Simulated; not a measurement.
# TiO2: Se on a O site, part 2 of 4

What does Se on a O site do to the electrons of TiO2? The defect is relaxed in a supercell and its densities are compared with the perfect crystal's.

DFT PBE, scalar-relativistic, plane waves, PAW. Earlier steps stand in the parts before.

## Step 4: The neutral defect

The input, input.yaml:

```yaml
crystal:
  lattice:
    - [-4.515, 5.497, 4.939]
    - [4.515, -5.497, 4.939]
    - [4.515, 5.497, -4.939]
  atoms:
    - { symbol: Ti, position: [0.1666312705, 0.0719313211, 0.0287732244], spin: 0.2 }
    - { symbol: Ti, position: [0.7115241624, 0.6217392442, 0.0952318791] }
    - { symbol: Ti, position: [0.7174701933, 0.1371632343, 0.5887202971] }
    - { symbol: Ti, position: [0.2028675622, 0.6201125746, 0.5832710994] }
    - { symbol: Ti, position: [0.043728684, 0.1367776824, 0.4165331806] }
    - { symbol: Ti, position: [0.547879693, 0.6678699387, 0.4291794105], spin: 0.2 }
    - { symbol: Ti, position: [0.5331628949, 0.115772041, 0.9054682304] }
    - { symbol: Ti, position: [0.0271284083, 0.6146734075, 0.9069487149] }
    - { symbol: Ti, position: [0.7698184263, 0.3753636674, 0.4068589868] }
    - { symbol: Ti, position: [0.2870877877, 0.8809134641, 0.41223284] }
    - { symbol: Ti, position: [0.2821330388, 0.373765292, 0.9182350264] }
    - { symbol: Ti, position: [0.776189119, 0.8753035979, 0.9218587087] }
    - { symbol: Ti, position: [0.962464396, 0.3762513374, 0.0918724511] }
    - { symbol: Ti, position: [0.4543645456, 0.8674038438, 0.0828819071] }
    - { symbol: Ti, position: [0.4804861907, 0.3942865667, 0.6209231664], spin: 0.2 }
    - { symbol: Ti, position: [0.9663290261, 0.8782355838, 0.5745068442] }
    - { symbol: Se, position: [0.4365981065, 0.3243478947, 0.3101620505], spin: 0.2 }
    - { symbol: O, position: [0.9070517522, 0.8530454926, 0.3273119814] }
    - { symbol: O, position: [0.9045192848, 0.3433730579, 0.8318962531] }
    - { symbol: O, position: [0.3971315411, 0.8376242338, 0.8203293283] }
    - { symbol: O, position: [0.0151607031, 0.0673126256, 0.1676192135] }
    - { symbol: O, position: [0.5179690677, 0.5847219966, 0.1795716667] }
    - { symbol: O, position: [0.5210830637, 0.0727664189, 0.6715549898] }
    - { symbol: O, position: [0.0142329331, 0.5733023039, 0.6712653294] }
    - { symbol: O, position: [0.850545044, 0.1793281454, 0.4428874499] }
    - { symbol: O, position: [0.3420205485, 0.6726933456, 0.4396107909] }
    - { symbol: O, position: [0.3373407935, 0.156410683, 0.9252588257] }
    - { symbol: O, position: [0.8411683888, 0.669141674, 0.944451664] }
    - { symbol: O, position: [0.7276414755, 0.3997480203, 0.0584187645] }
    - { symbol: O, position: [0.2239527014, 0.8907857428, 0.0462374561] }
    - { symbol: O, position: [0.2386367753, 0.4096062344, 0.5574578255] }
    - { symbol: O, position: [0.747516745, 0.9256359003, 0.5654812863] }
    - { symbol: O, position: [0.6059394972, 0.1348610496, 0.1588905048] }
    - { symbol: O, position: [0.0958665015, 0.6537004615, 0.1736923708] }
    - { symbol: O, position: [0.1023553532, 0.1644922251, 0.6733703945] }
    - { symbol: O, position: [0.5975808205, 0.6608276248, 0.6775296945] }
    - { symbol: O, position: [0.9753367919, 0.423422295, 0.3267000399] }
    - { symbol: O, position: [0.482397314, 0.9285521977, 0.3268859526] }
    - { symbol: O, position: [0.4803922045, 0.4221799654, 0.8434666647] }
    - { symbol: O, position: [0.9575743673, 0.9046526462, 0.8050868907] }
    - { symbol: O, position: [0.1454282848, 0.3150024683, 0.0542310751] }
    - { symbol: O, position: [0.6452168052, 0.8156391046, 0.0556775471] }
    - { symbol: O, position: [0.6701821237, 0.341229911, 0.5833305638] }
    - { symbol: O, position: [0.1546513167, 0.8268721505, 0.5559956821] }
    - { symbol: O, position: [0.2756221936, 0.1034326276, 0.4564617936] }
    - { symbol: O, position: [0.7844314922, 0.6117753529, 0.4419949578] }
    - { symbol: O, position: [0.7690246026, 0.0930657393, 0.9408129525] }
    - { symbol: O, position: [0.2626076907, 0.5884946901, 0.940196187] }
magnetization:
  spin_polarized: true
basis:
  ecutwfc: 420
  fft_grid_basis: typed
kpoints:
  mp_grid: { grid: [2, 2, 2] }
hamiltonian:
  xc: pbe
  pseudopotentials: { kind: paw }
scf:
  occupations: { method: gaussian, width: 0.05 }
output:
  forces: true
  stress: false
  eigenvalues: true
  bader: true
  write_density: true
  volumetric_format: npy
  populations: true
```

Launch:

```sh
$ dft run input.yaml --threads 4 --pin off --max-ram 10240MiB --backend cpu --events-out ev --progress --plain --runs-dir out
```

The program printed:

```text
Warning: RAYON_NUM_THREADS=4 ignored (pool sized by the plan → 4); use --threads N
[... 10 set-up lines as earlier in the session ...]
Crystal: 48 atoms, lattice volume = 490.323 Å³
Basis set: ecut = 420 eV, 9621 PW (Γ), exchange–correlation on 120×120×120 points (8 copies of the dense FFT grid, shifted against one another)
Bands: 246, of which v1, the nominal top of the filled ones, is band 197 counted from 1 (196 counted from 0)
[... 2 set-up lines as earlier in the session ...]
Magnetic group: BNS 1.1 (UNI 1), of the structure as read, at distance tolerance 7.9e-5 Å
k-points: 8
[... 7 set-up lines as earlier in the session ...]
Initial density: superposition of atomic densities (chi_scale 0.1, normalization cell, long waves kept (reshape's long-wave potential 0.10 eV rms))
Starting moments: Σ|m| = 0.8 μB on 4 of 48 sites
[... 2 set-up lines as earlier in the session ...]
SCF iter   1: F=—  HF=-63118.065908 eV  |F-HF|=—  |Δ(HF+E_count)|=         —  Δρ=3.32e-2 (↑3.27e-2 ↓3.32e-2)  dr2=1.96e1  dr2_m=5.81e-2  M=0.000 μB ∫|m|=0.095 μB  β_m=0.30  ethr=3.10e-3  ⟨swp⟩=4.5  Hψ=13959  notcnv=0  defer=10
Mixer restart at iter 1: flushing history
preconditioner: auto → Resta (q_TF=auto, 2.631 Å⁻¹)  ε∞=8.4  [insulator: Δε(μ)=1.048 eV  Ē_g=9.878 eV  σ=0.050 eV  W_gap=1.00  n_scr=154 (ndim 8)  ℏωp=26.8 eV  f_vac=0.000  D(μ)=0.00/eV (n_scr^D=0)  ε∞_Penn≈8.4]
spin=Collinear: Resta preconditioning applied to the charge; magnetization (m = ρ↑ − ρ↓) channel mixes plain (no charge-response kernel on spin).
SCF iter   2: F=—  HF=-63115.736078 eV  |F-HF|=—  |Δ(HF+E_count)|=    2.33e0  Δρ=2.17e-2 (↑2.09e-2 ↓2.17e-2)  dr2=7.47e0  dr2_m=2.90e-2  M=0.000 μB ∫|m|=0.080 μB  β_m=0.47  ethr=3.10e-3  ⟨swp⟩=3.0  Hψ=6633  notcnv=0  defer=665
SCF iter   3: F=—  HF=-63115.835492 eV  |F-HF|=—  |Δ(HF+E_count)|=   9.94e-2  Δρ=1.10e-2 (↑1.07e-2 ↓1.10e-2)  dr2=2.34e0  dr2_m=4.12e-3  M=0.000 μB ∫|m|=0.039 μB  β_m=0.54  ethr=1.90e-3  ⟨swp⟩=3.0  Hψ=6103  notcnv=0  defer=665
SCF iter   4: F=—  HF=-63116.080392 eV  |F-HF|=—  |Δ(HF+E_count)|=   2.45e-1  Δρ=3.60e-3 (↑3.57e-3 ↓3.60e-3)  dr2=3.21e-1  dr2_m=4.44e-5  M=0.000 μB ∫|m|=0.023 μB  β_m=0.66  ethr=5.94e-4  ⟨swp⟩=2.5  Hψ=6428  notcnv=0  defer=655
SCF iter   5: F=—  HF=-63116.140605 eV  |F-HF|=—  |Δ(HF+E_count)|=   6.02e-2  Δρ=1.83e-3 (↑1.81e-3 ↓1.83e-3)  dr2=7.72e-2  dr2_m=2.31e-5  M=0.000 μB ∫|m|=0.005 μB  β_m=0.66  ethr=8.15e-5  ⟨swp⟩=2.3  Hψ=6207  notcnv=0  defer=635
SCF iter   6: F=—  HF=-63116.145823 eV  |F-HF|=—  |Δ(HF+E_count)|=   5.22e-3  Δρ=8.17e-4 (↑8.14e-4 ↓8.17e-4)  dr2=1.33e-2  dr2_m=5.19e-6  M=0.000 μB ∫|m|=0.003 μB  β_m=0.73  ethr=1.96e-5  ⟨swp⟩=2.0  Hψ=5932  notcnv=0  defer=636
SCF iter   7: F=—  HF=-63116.158765 eV  |F-HF|=—  |Δ(HF+E_count)|=   1.29e-2  Δρ=4.60e-4 (↑4.57e-4 ↓4.60e-4)  dr2=4.57e-3  dr2_m=5.59e-7  M=0.000 μB ∫|m|=0.001 μB  β_m=0.72  ethr=3.39e-6  ⟨swp⟩=2.0  Hψ=5641  notcnv=0  defer=636
SCF iter   8: F=—  HF=-63116.160826 eV  |F-HF|=—  |Δ(HF+E_count)|=   2.06e-3  Δρ=2.18e-4 (↑2.18e-4 ↓2.18e-4)  dr2=1.27e-3  dr2_m=1.38e-7  M=0.000 μB ∫|m|=0.001 μB  β_m=0.78  ethr=1.16e-6  ⟨swp⟩=2.0  Hψ=5557  notcnv=0  defer=636
SCF iter   9: F=—  HF=-63116.161243 eV  |F-HF|=—  |Δ(HF+E_count)|=   4.16e-4  Δρ=1.00e-4 (↑9.99e-5 ↓1.00e-4)  dr2=2.29e-4  dr2_m=8.83e-9  M=0.000 μB ∫|m|=0.000 μB  β_m=0.76  ethr=3.23e-7  ⟨swp⟩=2.0  Hψ=5488  notcnv=0  defer=636
SCF iter  10: F=—  HF=-63116.161282 eV  |F-HF|=—  |Δ(HF+E_count)|=   3.96e-5  Δρ=6.23e-5 (↑6.19e-5 ↓6.23e-5)  dr2=8.26e-5  dr2_m=1.37e-9  M=0.000 μB ∫|m|=0.000 μB  β_m=0.68  ethr=5.82e-8  ⟨swp⟩=2.0  Hψ=7088  notcnv=0  defer=636
SCF iter  11: F=—  HF=-63116.161287 eV  |F-HF|=—  |Δ(HF+E_count)|=   4.91e-6  Δρ=2.65e-5 (↑2.65e-5 ↓2.63e-5)  dr2=1.37e-5  dr2_m=9.24e-10  M=0.000 μB ∫|m|=0.000 μB  β_m=0.69  ethr=2.10e-8  ⟨swp⟩=2.0  Hψ=7088  notcnv=0  defer=636
SCF iter  12: F=—  HF=-63116.161297 eV  |F-HF|=—  |Δ(HF+E_count)|=   9.54e-6  Δρ=1.40e-5 (↑1.40e-5 ↓1.40e-5)  dr2=4.05e-6  dr2_m=2.42e-10  M=0.000 μB ∫|m|=0.000 μB  β_m=0.81  ethr=3.47e-9  ⟨swp⟩=2.0  Hψ=5472  notcnv=0  defer=636
SCF iter  13: F=—  HF=-63116.161300 eV  |F-HF|=—  |Δ(HF+E_count)|=   3.07e-6  Δρ=6.39e-6 (↑6.39e-6 ↓6.39e-6)  dr2=8.42e-7  dr2_m=5.12e-11  M=0.000 μB ∫|m|=0.000 μB  β_m=0.84  ethr=1.03e-9  ⟨swp⟩=2.0  Hψ=5488  notcnv=0  defer=636
SCF iter  14: F=—  HF=-63116.161300 eV  |F-HF|=—  |Δ(HF+E_count)|=   3.09e-7  Δρ=2.93e-6 (↑2.93e-6 ↓2.93e-6)  dr2=1.63e-7  dr2_m=1.04e-11  M=0.000 μB ∫|m|=0.000 μB  β_m=0.81  ethr=2.14e-10  ⟨swp⟩=2.0  Hψ=6832  notcnv=0  defer=636
SCF iter  15: F=-63116.161300 eV  HF=-63116.161300 eV  |F-HF|=2.34e-8  |Δ(HF+E_count)|=   3.88e-8  Δρ=1.52e-6 (↑1.52e-6 ↓1.51e-6)  dr2=4.65e-8  dr2_m=1.28e-12  M=0.000 μB ∫|m|=0.000 μB  ethr=2.54e-11  ⟨swp⟩=8.2  Hψ=16427  notcnv=0
SCF 1 converged in 15 iterations: F = -63116.161300 eV  dr2 = 4.65e-8
WARN: the starting moments were not kept: the SCF closed with an absolute magnetisation of 3.1e-6 μB, where they sum to 0.8 μB in size (4 sites). That is at most 0.1 of that sum. Measured as dr2_m measures the in/out step, that magnetisation stands 3.6e-13 eV from none, at or under the dr2_threshold of 1.0e-7 eV: it is no larger than a step whose dr2_m would equal this threshold. The system may hold no moment; this SCF shows only that its start led to no more than that. To try another start: raise the starting moments (crystal.atoms[].spin, magnetization.per_species, magnetization.initial_magnetization, or on a non-collinear deck that types none of these the spinor_matrix: blocks that start its atoms; where the total moment is fixed, keep their sum and leave initial_magnetization as it is; typed ones take the place of any that the run laid by itself, positive ones on a crystal's lanthanoids without a Hubbard term where scf.initial_density.shell_occupations: [] is typed) or, if the notice of its spin-set hold's release reads "site moments contracting" or "site moments show no strong build", lengthen the hold (scf.mixing.spin_hold: { on: { confirm: 4 } }). Each may lead to a state that holds a moment. A second SCF, from the converged charge density, with the starting moments and any scf.initial_density.shell_occupations laid on it anew, would have followed, and was not run: the deck does not ask for one (magnetization.retry_lost_moments is false, the default). To let it run, set magnetization.retry_lost_moments: true and run the deck again, where that key's refused combinations let it; where memory then withholds it, that run's warning says so.
SCF converged after 15 iterations
Magnetization: 0.0000 μB (197.0000 up, 197.0000 down)
Absolute magnetization: 0.0000 μB (∫|ρ↑−ρ↓|, with the PAW one-centre terms)
Spin contamination: 0.0000 ħ² per cell (⟨S²⟩ above its minimum at these occupations)
Per-site moments (μB) at R_I (Å): [(-9.758765557757289e-8, 0.7575202652604444), (-1.2753860829190444e-8, 0.7675552494122808), (-2.300078801252121e-8, 0.7682653738220103), (-2.7613026394858638e-8, 0.7725214140490394), (-2.235109811535258e-8, 0.7705143477851105), (-1.360386897925746e-7, 0.7492556337693623), (-2.567535883173211e-8, 0.7667362650507491), (-1.3061232792382522e-8, 0.7734385706607411), (6.820260483970157e-9, 0.775623929234958), (-3.424641439775493e-8, 0.7544122100230952), (-2.6928550535180186e-8, 0.7642044248947876), (-4.3652902553593876e-8, 0.7595298506843833), (-1.4860434468104526e-8, 0.7647152433711603), (-1.9769793229164398e-8, 0.771063867426509), (-1.2437304256259708e-7, 0.7548195765020526), (-1.9584468435599622e-8, 0.7636013496094916), (7.388922625959239e-8, 0.9705687482938327), (-1.678164668927721e-8, 0.7774531217668277), (-8.940650005667543e-9, 0.7682653738220103), (1.2588445572016401e-9, 0.7725214140490394), (7.333100291501853e-8, 0.7799424338058825), (9.809698806368479e-8, 0.7705782130371135), (-5.389080408303619e-9, 0.7667362650507491), (4.37685114309491e-9, 0.7742150481648105), (-1.3072943084303923e-8, 0.7705143477851105), (1.2684159168567504e-7, 0.7492556337693623), (9.446948673558907e-8, 0.7721569383109368), (-9.113568116267165e-9, 0.7734385706607411), (-1.3714174155644609e-8, 0.7675552494122808), (1.0272003006202081e-7, 0.7675000573045063), (4.3439893392333855e-8, 0.7737903246757261), (7.849842563450006e-8, 0.7684492458187984), (1.7822260674482174e-8, 0.786104739288063), (7.770041878250091e-9, 0.7789043569517313), (-2.290065964134597e-8, 0.7654276576810941), (1.3229668820418226e-7, 0.7665565752389095), (1.0250574744727082e-8, 0.7647152433711603), (5.86488181226997e-9, 0.771063867426509), (7.937709160618193e-8, 0.7548195765020526), (7.929916840561158e-8, 0.7575202652604444), (4.623425810696929e-8, 0.7748322110592397), (4.126558986090458e-9, 0.7765292061059998), (9.354397939686488e-8, 0.7842395669994422), (-7.639264743145345e-9, 0.7636013496094916), (7.901423449841274e-8, 0.7544122100230952), (6.465836661677339e-8, 0.7676863737914842), (-4.033463422214661e-10, 0.7595298506843833), (-1.2200984689444811e-8, 0.7642044248947876)]
Free energy (F): -63116.161300 eV
Harris-Foulkes:  -63116.161300 eV  (|F-HF|=2.34e-8)
Internal energy: -63116.161300 eV  (E = F + TS)
E sigma→0 (E₀):  -63116.161300 eV
Fermi energy:    11.455195 eV
--- Per-component energies (eV) ---
  E_band       = -3140.974688
  E_kinetic    = 9955.277190
  E_local      = -25301.945824  (includes V_loc(G=0)·N_el)
  E_nonlocal   = 936.761167
  E_hartree    = 9918.741223
  E_xc         = -3982.103578
  E_vxc        = -5009.760781  (∫ρ·V_xc dr)
  E_paw        = -23534.916301  (= ΣΔE_a)
  E_vpaw       = -3558.872531  (= ΣTr[D̂ρ^β])
  E_aug_tail   = 0.077049  (compensation charges beyond the density's cutoff)
  E_ewald      = -31108.052225
  E_smearing   = -0.000000  (= −TS)
  E_closure    = -0.000000  (closes the sum)
  Σ components = -63116.161300   (vs F -63116.161300, Δ=0.00e0)
--- Forces (eV/Å), atoms counted from 1 ---
  atom   1  Ti    -0.00012529    -0.04440456    -0.01721700
  atom   2  Ti     0.00282855     0.01731765     0.00337874
  atom   3  Ti    -0.00390198     0.00814631     0.00241988
  atom   4  Ti     0.02892762    -0.01219653    -0.00349931
  atom   5  Ti    -0.00888180     0.00729369    -0.00560221
  atom   6  Ti     0.01409838    -0.01057940    -0.01135290
  atom   7  Ti    -0.02625280    -0.00288968     0.00485577
  atom   8  Ti    -0.00838627     0.00023412    -0.01339337
  atom   9  Ti    -0.00886193     0.01293959     0.00995895
  atom  10  Ti     0.00447212    -0.00122892    -0.00411315
  atom  11  Ti     0.01277927    -0.01902000    -0.01121272
  atom  12  Ti     0.02124915     0.00241552     0.00786647
  atom  13  Ti     0.01573018    -0.00406817    -0.00660805
  atom  14  Ti    -0.01570342    -0.00563760    -0.01233366
  atom  15  Ti     0.01189302    -0.00393175    -0.00247155
  atom  16  Ti    -0.01603819    -0.00867789     0.01609111
  atom  17  Se     0.00050983    -0.00469338     0.04189179
  atom  18  O      0.00001588    -0.00491438     0.00275342
  atom  19  O     -0.00286823    -0.01531922    -0.00222089
  atom  20  O     -0.00097510     0.00070032     0.00426631
  atom  21  O      0.00434111     0.03304452     0.01472621
  atom  22  O     -0.00704243     0.00776184     0.00017556
  atom  23  O     -0.00023111     0.01112353    -0.00231426
  atom  24  O      0.00475354    -0.00608311    -0.00730866
  atom  25  O      0.00412254    -0.00166957    -0.00184350
  atom  26  O     -0.01374844     0.02552433     0.00497408
  atom  27  O      0.01425166    -0.00669981    -0.01105195
  atom  28  O     -0.00257994    -0.00528450     0.00027273
  atom  29  O     -0.00668375    -0.01144674    -0.00334361
  atom  30  O      0.00974355    -0.01097897     0.01064216
  atom  31  O     -0.01883929     0.01133427    -0.00503823
  atom  32  O      0.00343424    -0.00363105    -0.00638155
  atom  33  O      0.01745567     0.01942204     0.02300322
  atom  34  O      0.00363132     0.00060836     0.00627719
  atom  35  O     -0.00722902     0.00167622    -0.00294593
  atom  36  O     -0.03078114     0.00049006    -0.00358431
  atom  37  O      0.02262350    -0.00193040    -0.01864044
  atom  38  O      0.00412312    -0.00113706     0.00818168
  atom  39  O     -0.00956532     0.00395108     0.00420512
  atom  40  O      0.00314986     0.02586978    -0.00225314
  atom  41  O     -0.01578798     0.01566466     0.01043283
  atom  42  O      0.00229559    -0.00345046     0.01250987
  atom  43  O      0.00650086    -0.00844658     0.00440763
  atom  44  O      0.00278315    -0.00132237    -0.00286138
  atom  45  O      0.02086303    -0.01263145     0.02047647
  atom  46  O     -0.00548079    -0.01507499    -0.04536849
  atom  47  O     -0.01445485     0.01202245    -0.01326992
  atom  48  O     -0.01214620     0.00974919     0.00246250
  max |Σ_I F_I| component: 5.90e-5 eV/Å
--- Band table (eV; the first three rows and the last of 16) ---
[... 4 lines left out ...]
--- Löwdin populations: 48 sites ---
  site symbol       q [e]    m [muB]
     0     Ti     10.7985    -0.0000
     1     Ti     10.6503    -0.0000
     2     Ti     10.6631    -0.0000
     3     Ti     10.6448    -0.0000
     4     Ti     10.6378    -0.0000
     5     Ti     10.7796    -0.0000
     6     Ti     10.6493    -0.0000
     7     Ti     10.6544    -0.0000
     8     Ti     10.7057     0.0000
     9     Ti     10.6574    -0.0000
    10     Ti     10.6592    -0.0000
    11     Ti     10.6734    -0.0000
    12     Ti     10.6459    -0.0000
    13     Ti     10.6509    -0.0000
    14     Ti     10.7415    -0.0000
    15     Ti     10.6718    -0.0000
    16     Se     16.1107     0.0000
    17      O      6.6356    -0.0000
    18      O      6.6208    -0.0000
    19      O      6.6439     0.0000
    20      O      6.6441     0.0000
    21      O      6.6431     0.0000
    22      O      6.6481    -0.0000
    23      O      6.6356     0.0000
    24      O      6.6307    -0.0000
    25      O      6.6357     0.0000
    26      O      6.6556     0.0000
    27      O      6.6551    -0.0000
    28      O      6.6478    -0.0000
    29      O      6.6377     0.0000
    30      O      6.6359     0.0000
    31      O      6.6180     0.0000
    32      O      6.6320     0.0000
    33      O      6.6513     0.0000
    34      O      6.6426    -0.0000
    35      O      6.6351     0.0000
    36      O      6.6347     0.0000
    37      O      6.6600     0.0000
    38      O      6.6205     0.0000
    39      O      6.6128     0.0000
    40      O      6.6442     0.0000
    41      O      6.6240     0.0000
    42      O      6.6326     0.0000
    43      O      6.6328    -0.0000
    44      O      6.6332     0.0000
    45      O      6.6178     0.0000
    46      O      6.6285     0.0000
    47      O      6.6394    -0.0000
  spilling = 0.003239 (of n_electrons = 394.000000)
--- Bader charges: 48 sites ---
  site symbol  charge [e]  shift [e]    m [muB]
     0     Ti      2.1462     0.0047     0.0000
     1     Ti      2.2694     0.0045     0.0000
     2     Ti      2.2730     0.0049     0.0000
     3     Ti      2.2762     0.0044     0.0000
     4     Ti      2.2734     0.0043     0.0000
     5     Ti      2.1310     0.0050     0.0000
     6     Ti      2.2656     0.0044     0.0000
     7     Ti      2.2648     0.0044     0.0000
     8     Ti      2.2049     0.0035     0.0000
     9     Ti      2.2592     0.0048     0.0000
    10     Ti      2.2633     0.0050     0.0000
    11     Ti      2.2492     0.0051     0.0000
    12     Ti      2.2709     0.0045     0.0000
    13     Ti      2.2708     0.0045     0.0000
    14     Ti      2.1679     0.0041     0.0000
    15     Ti      2.2671     0.0052     0.0000
    16     Se     -0.6203     0.0002     0.0000
    17      O     -1.1424     0.0022     0.0000
    18      O     -1.1286     0.0026     0.0000
    19      O     -1.1403     0.0021     0.0000
    20      O     -1.1462     0.0020     0.0000
    21      O     -1.1401     0.0023     0.0000
    22      O     -1.1449     0.0022     0.0000
    23      O     -1.1262     0.0022     0.0000
    24      O     -1.1204     0.0022     0.0000
    25      O     -1.1378     0.0028     0.0000
    26      O     -1.1469     0.0020     0.0000
    27      O     -1.1493     0.0020     0.0000
    28      O     -1.1433     0.0022     0.0000
    29      O     -1.1453     0.0024     0.0000
    30      O     -1.1355     0.0022     0.0000
    31      O     -1.1296     0.0031     0.0000
    32      O     -1.1299     0.0021     0.0000
    33      O     -1.1449     0.0020     0.0000
    34      O     -1.1395     0.0023     0.0000
    35      O     -1.1340     0.0024     0.0000
    36      O     -1.1304     0.0022     0.0000
    37      O     -1.1607     0.0021     0.0000
    38      O     -1.1304     0.0030     0.0000
    39      O     -1.1314     0.0029     0.0000
    40      O     -1.1445     0.0022     0.0000
    41      O     -1.1295     0.0026     0.0000
    42      O     -1.1477     0.0022     0.0000
    43      O     -1.1367     0.0025     0.0000
    44      O     -1.1217     0.0025     0.0000
    45      O     -1.1139     0.0029     0.0000
    46      O     -1.1237     0.0025     0.0000
    47      O     -1.1364     0.0024     0.0000
  estimated error of the sums over rays = 6.4e-4 e
```

Wall time 4.1 min (4 threads of Intel Xeon Platinum 8259CL at 2.50GHz (Skylake/Cascade Lake), shared host); peak memory 3.4 GiB.

Density of the defect cell less that of the perfect one in a lattice plane of the grid's cell (edges 8.66 and 8.66 Å, at 0.310 of the third edge), which holds Se and O.

Values in e/Å³, 12 rows by 12 columns:
```
 0.18  0.00  0.00  0.06  0.01 -0.22  0.58  0.06  0.00 -0.01 -0.08  0.36
 0.15  0.02  0.07  0.25 -0.01  0.16  0.17  0.02  0.00 -0.04 -1.04  0.99
 0.02  0.05  0.04 -0.10  0.00  0.01  0.04  0.07  0.02 -0.04 -0.25  0.05
 0.01  0.03  0.00  0.03  0.05  0.03  0.24  0.20  0.02  0.02  0.02  0.01
-0.01 -0.01  0.01  0.14  0.10 -0.01 -0.76 -0.16  0.01  0.15  0.05  0.00
-0.57 -0.09  0.01  0.03  0.00 -0.08 -0.14  0.03  0.00  0.11  0.02 -0.07
 0.10  0.00  0.00 -0.01 -0.23 -0.62  0.94  0.24  0.03  0.10  0.01  0.23
 0.18  0.01  0.00 -0.06 -2.60 20.46  4.07  0.32  0.29  0.53 -0.05  0.41
 0.01  0.01  0.00 -0.07 -0.19  2.37  0.46  0.05  0.02 -0.11  0.00  0.01
 0.05  0.02 -0.01  0.02  0.12  0.16  0.04 -0.01 -0.01  0.02  0.05  0.02
-0.06 -0.04 -0.02  0.00  0.01  0.00 -0.01 -0.01  0.01  0.08  0.08  0.01
-0.12 -0.02 -0.03  0.01  0.00 -0.07 -0.35 -0.01  0.01  0.02  0.01 -0.04
```
Columns run along the first of these edges and rows up along the second, over one cell in 12 and 12 even steps from the bottom left corner. Atoms in the plane (fractional): Se at (0.44, 0.32), O at (0.91, 0.85), O at (0.98, 0.42), O at (0.48, 0.93).

(Part 2 of 4 ends here.)
